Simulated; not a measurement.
**CdIn2O4 (Fd-3m): band structure, by script**

A script is to give a band structure; the system is CdIn2O4 (Fd-3m).

Program: an electronic-structure code through its Python package. Level of theory: DFT PBE+D4, plane waves, PAW. These are calculated values, not measurements.

## Step 1: Starting point

Symmetry: Fd-3m, No. 227, cubic system. The conventional cell has a = 9.166 Å, b = 9.166 Å, c = 9.166 Å, α = 90.00°, β = 90.00°, γ = 90.00°. Around Cd (site symmetry -43m) lie 4 O at 2.14 Å. Around In (site symmetry -3m) lie 6 O at 2.20 Å. O (site symmetry 3m) has 1 Cd at 2.14 Å and 3 In at 2.20 Å as nearest neighbours.

The script holds or builds the structure itself.

## Step 2: The script

The input, run_bands.py:

```python
import dft as az
import numpy as np

FUNCTIONAL = "pbe"
VDW = "d4"
N_EMPTY = 10


def main() -> None:
    vectors = np.array([
        [0.0, 4.583, 4.583],
        [4.583, 0.0, 4.583],
        [4.583, 4.583, 0.0],
    ])
    crystal = (
        az.Lattice.of(vectors)
        .atom("Cd", [0.0, 0.0, 0.0])
        .atom("Cd", [0.25, 0.25, 0.25])
        .atom("In", [0.625, 0.625, 0.625])
        .atom("In", [0.125, 0.625, 0.625])
        .atom("In", [0.625, 0.625, 0.125])
        .atom("In", [0.625, 0.125, 0.625])
        .atom("O", [0.865, 0.865, 0.865])
        .atom("O", [0.845, 0.385, 0.385])
        .atom("O", [0.865, 0.865, 0.405])
        .atom("O", [0.385, 0.845, 0.385])
        .atom("O", [0.405, 0.865, 0.865])
        .atom("O", [0.385, 0.385, 0.385])
        .atom("O", [0.865, 0.405, 0.865])
        .atom("O", [0.385, 0.385, 0.845])
    )

    path = [
        ("K", (0.375, 0.375, 0.75)),
        ("G", (0.0, 0.0, 0.0)),
        ("L", (0.5, 0.5, 0.5)),
        ("W", (0.5, 0.25, 0.75)),
        ("X", (0.5, 0.0, 0.5)),
    ]
    calc = (
        crystal.calculation()
        .functional(FUNCTIONAL, dispersion=VDW)
        .kpoints(4)
        .occupations(az.OccupationsMethod.FIXED)
        .band_structure([point for _, point in path], intervals=4)
        .scf(extra_bands=N_EMPTY)
    )
    session = calc.session()
    planned = session.plan(threads=1)
    done = planned.execute()
    report = done.report

    n_atoms = len(report["lattice"]["sites"])
    print("F =", round(report["free_energy_ev"], 4), "eV for", n_atoms, "atoms")
    print("E(sigma -> 0) =", round(report["energy_sigma0_ev"], 4), "eV, TS =", round(report["entropy_ts_ev"], 5), "eV")
    print("closed by", report["closed_by"], "after", report["n_iterations"], "iterations")

    bands = done.band_structure()
    fermi = bands.fermi_energy_ev
    print(f"zero of the bands: {fermi:.3f} eV, the Fermi level found on the SCF mesh")
    for spin, channel in enumerate(bands.channels):
        print("channel", spin, "- computed levels within 8 eV of the Fermi level")
        for i, (label, _) in enumerate(path):
            levels = channel.eigenvalues_ev[i * 4] - fermi
            print(f"  {label:3s}", " ".join(f"{e:7.3f}" for e in levels if abs(e) < 8))


if __name__ == "__main__":
    main()
```

## Step 3: The input behind the calls

The engine receives this input:

```yaml
crystal:
  lattice:
    - [0.0, 4.583, 4.583]
    - [4.583, 0.0, 4.583]
    - [4.583, 4.583, 0.0]
  atoms:
    - { symbol: Cd, position: [0.0, 0.0, 0.0] }
    - { symbol: Cd, position: [0.25, 0.25, 0.25] }
    - { symbol: In, position: [0.625, 0.625, 0.625] }
    - { symbol: In, position: [0.125, 0.625, 0.625] }
    - { symbol: In, position: [0.625, 0.625, 0.125] }
    - { symbol: In, position: [0.625, 0.125, 0.625] }
    - { symbol: O, position: [0.865, 0.865, 0.865] }
    - { symbol: O, position: [0.845, 0.385, 0.385] }
    - { symbol: O, position: [0.865, 0.865, 0.405] }
    - { symbol: O, position: [0.385, 0.845, 0.385] }
    - { symbol: O, position: [0.405, 0.865, 0.865] }
    - { symbol: O, position: [0.385, 0.385, 0.385] }
    - { symbol: O, position: [0.865, 0.405, 0.865] }
    - { symbol: O, position: [0.385, 0.385, 0.845] }
kpoints:
  mp_grid:
    grid: [4, 4, 4]
  band_path:
    path:
      - [0.375, 0.375, 0.75]
      - [0.0, 0.0, 0.0]
      - [0.5, 0.5, 0.5]
      - [0.5, 0.25, 0.75]
      - [0.5, 0.0, 0.5]
    npoints: 4
hamiltonian:
  xc: pbe
  dispersion: d4
scf:
  n_extra_bands: 10
  occupations:
    method: fixed
```

## Step 4: Running it

Command:

```bash
$ python run_bands.py
```

Log:

```text
DeckWarning: basis.ecutwfc = 420 eV, auto-derived from the records' recommended cutoffs: set by Cd (normal level)
F = -43443.4502 eV for 14 atoms
E(sigma -> 0) = -43443.4502 eV, TS = 0.0 eV
closed by deck_thresholds after 6 iterations
zero of the bands: 8.727 eV, the Fermi level found on the SCF mesh
channel 0 - computed levels within 8 eV of the Fermi level
  K    -6.359  -6.254  -6.094  -5.959  -5.908  -5.783  -5.778  -5.777  -5.765  -5.733  -4.321  -4.034  -3.804  -3.452  -3.071  -2.923  -2.854  -2.634  -2.566  -2.436  -2.324  -1.943  -1.807  -1.282  -1.183  -1.111  -1.059  -0.964  -0.867  -0.602  -0.527  -0.433  -0.234  -0.023   4.730   4.795   4.978   6.234   6.397   6.947   7.856
  G    -5.990  -5.990  -5.861  -5.861  -5.861  -5.803  -5.803  -5.803  -5.630  -5.630  -4.974  -4.731  -4.731  -4.731  -4.720  -3.221  -3.221  -1.976  -1.976  -1.976  -1.707  -1.707  -1.707  -0.365  -0.365  -0.365  -0.192  -0.192  -0.192  -0.169  -0.169  -0.169  -0.064  -0.064   1.074   5.238   5.548   5.548   5.548   6.204   6.204   6.204   7.428
  L    -6.305  -6.149  -5.983  -5.983  -5.961  -5.961  -5.731  -5.731  -5.694  -5.694  -4.601  -4.120  -4.120  -3.897  -3.244  -3.244  -3.042  -2.769  -2.267  -1.973  -1.973  -1.614  -1.614  -1.507  -1.428  -0.967  -0.967  -0.692  -0.692  -0.439  -0.299  -0.299   0.000   0.000   3.769   4.031   6.317   6.332   6.332   6.411   7.384   7.384
  W    -6.334  -6.334  -5.957  -5.957  -5.904  -5.904  -5.767  -5.767  -5.754  -5.754  -4.213  -4.213  -3.510  -3.510  -2.955  -2.955  -2.733  -2.733  -2.495  -2.495  -2.413  -2.413  -1.379  -1.379  -1.209  -1.209  -0.893  -0.893  -0.704  -0.704  -0.604  -0.604  -0.146  -0.146   4.975   4.975   5.188   5.188   6.906   6.906
  X    -6.294  -6.294  -6.113  -6.113  -5.794  -5.794  -5.764  -5.764  -5.757  -5.757  -4.055  -4.055  -3.782  -3.782  -3.106  -3.106  -2.553  -2.553  -2.277  -2.277  -1.956  -1.956  -1.766  -1.766  -1.436  -1.436  -1.258  -1.258  -0.723  -0.723  -0.223  -0.223  -0.125  -0.125   4.561   4.561   6.196   6.196   6.420   6.420   7.570   7.570
```

(Warnings from the package without file and line.)

Run time: 14 s. Hardware: 1 thread of Intel Xeon Platinum 8259CL at 2.50GHz (Skylake/Cascade Lake), shared host; peak memory 0.56 GiB.

## Step 5: The run's own record

From the engine's report, whether the script printed it or not:

| item | value |
| --- | --- |
| SCF cycles in all | 6 |
| k-points solved | 8 |
| plane waves | 3719 |
| bands | 80 |
| valence electrons | 140 |
| free energy (eV) | -43443.45016 |
| Fermi level (eV) | 8.727 |
| lowest empty less highest filled level on the mesh, by band count (eV) | 1.074 |

## Step 6: The bands that the run computed

The run's results hold a band table, bands.tsv.

From bands.tsv, the levels nearest the gap at the path's corners, in eV from the valence-band top:

| point | band 67 | band 68 | band 69 | band 70 | band 71 | band 72 | band 73 | band 74 |
| --- | --- | --- | --- | --- | --- | --- | --- | --- |
| K | -0.53 | -0.43 | -0.23 | -0.02 | 4.73 | 4.79 | 4.98 | 6.23 |
| Γ | -0.17 | -0.17 | -0.06 | -0.06 | 1.07 | 5.24 | 5.55 | 5.55 |
| L | -0.30 | -0.30 | 0.00 | 0.00 | 3.77 | 4.03 | 6.32 | 6.33 |
| W | -0.60 | -0.60 | -0.15 | -0.15 | 4.98 | 4.98 | 5.19 | 5.19 |
| X | -0.22 | -0.22 | -0.13 | -0.13 | 4.56 | 4.56 | 6.20 | 6.20 |

Highest filled and lowest empty level along the path:

```
distance (1/Å)  highest filled (eV)  lowest empty (eV)
          0.00                -0.02               4.73
          0.73                -0.06               1.07
          1.32                 0.00               3.77
          1.81                -0.15               4.98
          2.15                -0.13               4.56
```

## Step 7: Outcome

| quantity | value |
| --- | --- |
| free energy | -43443.4502 eV (-3103.1036 eV/atom) |
| gap on the path | 1.07 eV, indirect |
| valence top / conduction bottom | at L / at Γ |

In words: The path gives a gap of 1.07 eV, indirect (valence top at L, conduction bottom at Γ); points off the path could narrow it. Semilocal functionals usually give gaps below the measured ones. Notes:
- Levels are Kohn-Sham eigenvalues on this mesh, without spin-orbit coupling.
